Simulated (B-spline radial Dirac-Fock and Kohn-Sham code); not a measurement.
# An X-ray data sheet for Pu⁸⁹⁺, step by step

Wanted for plutonium as Pu⁸⁹⁺: its X-ray form factor and Compton profile and the binding energy of each subshell.

Method: a free atom or ion on a radial basis; each step names its model; computed with B-spline radial Dirac-Fock and Kohn-Sham code, version 2.

## Step 1: The system

Plutonium as Pu⁸⁹⁺ in the configuration [He] 2s2 2p1.

```
nuclear charge     : 94
electrons          : 5
mass number        : 244
nuclear rms radius : 5.8948 fm
```

## Step 2: X-ray scattering functions

Model: Dirac-Fock average of configuration, finite nucleus; form factor of the spherical density, Waller-Hartree incoherent function, impulse-approximation Compton profiles.

Recorded inputs:

```ini
task = scatter
Z = 94
charge = 89
configuration = 1s2 2s2 2p1
mass_number = 244
rms_radius = 5.8948  # fm
s = [0.0, 0.05, 0.1, 0.15, 0.2, 0.25, 0.3, 0.35, 0.4, 0.45, 0.5, 0.6, 0.7, 0.8, 0.9, 1.0, 1.1, 1.2, 1.4, 1.6, 1.8, 2.0, 2.5, 3.0, 3.5, 4.0, 5.0, 6.0]  # 1/A
pz = [0, 0.1, 0.2, 0.3, 0.4, 0.5, 0.6, 0.8, 1.0, 1.2, 1.4, 1.6, 1.8, 2.0, 2.5, 3.0, 4.0, 5.0, 7.0, 10.0, 15.0, 20.0, 30.0, 40.0, 60.0, 100.0]  # a.u.
photon_energy = [5000, 8047.8, 10000, 17479.3, 30000, 50000, 200000, 1000000]  # eV
```

The program writes no log. Results of the run, from its result record (rounded, main fields):

```text
{
  "status": "converged",
  "form_factor [e]": [5.0, 4.9998, 4.9992, 4.9983, 4.997, 4.9953, 4.9932, 4.9908, 4.988, 4.9848, 4.9812, 4.973, 4.9634, 4.9522, 4.9397, 4.9257, 4.9103, 4.8936, 4.8561, 4.8134, 4.7659, 4.7136, 4.5646, 4.3934, 4.2052, 4.0055, 3.5922, 3.1895],
  "incoherent": [5.8835e-11, 0.00031395, 0.0012556, 0.0028243, 0.0050192, 0.0078387, 0.011281, 0.015344, 0.020026, 0.025322, 0.031231, 0.044868, 0.060903, 0.079296, 0.1, 0.12297, 0.14814, 0.17545, 0.23624, 0.30475, 0.38035, 0.46236, 0.69058, 0.94249, 1.2065, 1.4719, 1.9737, 2.4023],
  "compton_total [1/a.u.]": [0.077093, 0.077092, 0.077088, 0.077081, 0.077072, 0.07706, 0.077046, 0.077009, 0.076962, 0.076905, 0.076837, 0.076759, 0.07667, 0.076571, 0.07628, 0.075926, 0.075036, 0.073913, 0.071033, 0.065428, 0.054176, 0.042827, 0.025739, 0.016744, 0.0094356, 0.0036751],
  "shells": ["1s1/2", "2s1/2", "2p1/2", "2p3/2"],
  "occupation": [2.0, 2.0, 0.33333, 0.66667],
  "mean_momentum [a.u.]": [116.5, 42.999, 55.294, 44.325],
  "r2 [bohr^2]": 0.01021,
  "r_inverse [1/bohr]": 349.58,
  "r1 [bohr]": 0.18119,
  "coherent [b]": [16.591, 16.526, 16.47, 16.147, 15.279, 13.337, 3.9665, 0.35825],
  "incoherent_cross_section [b]": [0.0065967, 0.016754, 0.02552, 0.073637, 0.19356, 0.43101, 1.1681, 0.9533],
  "radial_jk": {
    "2p": {"j0": [1.0, 0.99995, 0.99978, 0.99951, 0.99913, 0.99864, 0.99804, 0.99734, 0.99652, 0.9956, 0.99457, 0.9922, 0.9894, 0.98618, 0.98254, 0.9785, 0.97406, 0.96922, 0.95839, 0.94607, 0.93233, 0.91727, 0.87435, 0.82513, 0.77118, 0.71409, 0.59645, 0.48255], "j2": [0.0, 2.178e-05, 8.7108e-05, 0.00019595, 0.00034824, 0.00054389, 0.0007828, 0.0010648, 0.0013898, 0.0017576, 0.0021679, 0.0031154, 0.0042301, 0.0055096, 0.0069509, 0.008551, 0.010306, 0.012213, 0.016463, 0.021266, 0.026578, 0.032358, 0.048526, 0.066503, 0.085452, 0.10456, 0.14038, 0.16942], "r2": 0.0029554, "r4": 1.7546e-05, "r6": 1.7316e-07}
  }
}
```

The scattering functions against s = sin θ / λ:

```tsv
s (1/Å)	f (e)	f / N	S(s)
0	5.000	1.000	0
0.100	4.999	1.000	0.001256
0.200	4.997	0.999	0.005019
0.300	4.993	0.999	0.01128
0.400	4.988	0.998	0.02003
0.500	4.981	0.996	0.03123
0.700	4.963	0.993	0.06090
0.900	4.940	0.988	0.1000
1.10	4.910	0.982	0.1481
1.40	4.856	0.971	0.2362
1.80	4.766	0.953	0.3804
2.50	4.565	0.913	0.6906
3.50	4.205	0.841	1.206
5.00	3.592	0.718	1.974
```

## Step 3: Hole states by ΔSCF

Model: Dirac-Fock average of configuration, Delta-SCF, finite nucleus, first-order Breit with its frequency dependence, self-energy and vacuum polarisation.

Settings, as recorded:

```ini
task = binding
```

The program writes no log. Results of the run, from its result record (rounded, main fields):

```text
{
  "status": "converged",
  "shells": ["K", "L1", "L2,3"],
  "total_energy_parts [Ha]": [-13789.0446, 18.6359608, -0.784690868, -0.113137572, 33.6011107, -8.54276451],
  "koopmans [eV]": [134963.0, 33805.1, 30403.8],
  "dirac_coulomb [eV]": [134952.0, 33804.2, 30402.9],
  "gaunt [eV]": [-420.318, -53.1721, -59.2747],
  "retardation [eV]": [10.3384, 5.19395, 10.76],
  "breit_frequency [eV]": [1.48867, -0.740308, 4.48774],
  "self_energy [eV]": [-377.484, -67.4683, -8.21093],
  "vacuum_polarisation [eV]": [97.049, 16.6678, 0.678364],
  "binding [eV]": [134263.0, 33704.6, 30351.4],
  "mean_radius [bohr]": [0.013174, 0.0529628, 0.0521276]
}
```

total_energy_parts: Dirac-Coulomb, Gaunt, retardation, frequency dependence, self-energy, vacuum polarisation. 

The binding energies by parts, in eV; the parts add up.

```tsv
level	-ε	relaxation	Breit	QED	binding
K	134963.0	-10.99	-408.49	-280.44	134263.1
L1	33805.1	-0.92	-48.72	-50.80	33704.6
L2,3	30403.8	-0.89	-44.03	-7.53	30351.4
```

## Step 4: Outcome

| quantity | value |
| --- | --- |
| rms radius of the electron cloud | 0.0452 bohr |
| Compton profile at zero | 0.07709 1/a.u. |
| deepest level listed, K (1s) | 134263.1 eV |
| least bound, L2,3 (2p) | 30351.4 eV |
| ionisation energy, NIST (theoretical) | 33400.0 eV |

What this shows: The cloud is so compact that f stays above half of 5 out to s = 6.00 1/Å. Incoherent scattering outweighs coherent from 1000 keV on, among the energies asked. The K (1s) level lies 11.0 eV under Koopmans' value by relaxation alone; Breit gives -408.49 and QED -280.44 eV. NIST's ionisation energy differs by +3048.62 eV from the least binding energy; the calculation averages open shells over their j components and terms. The Hartree-Fock and Dirac-Fock values hold no electron correlation.
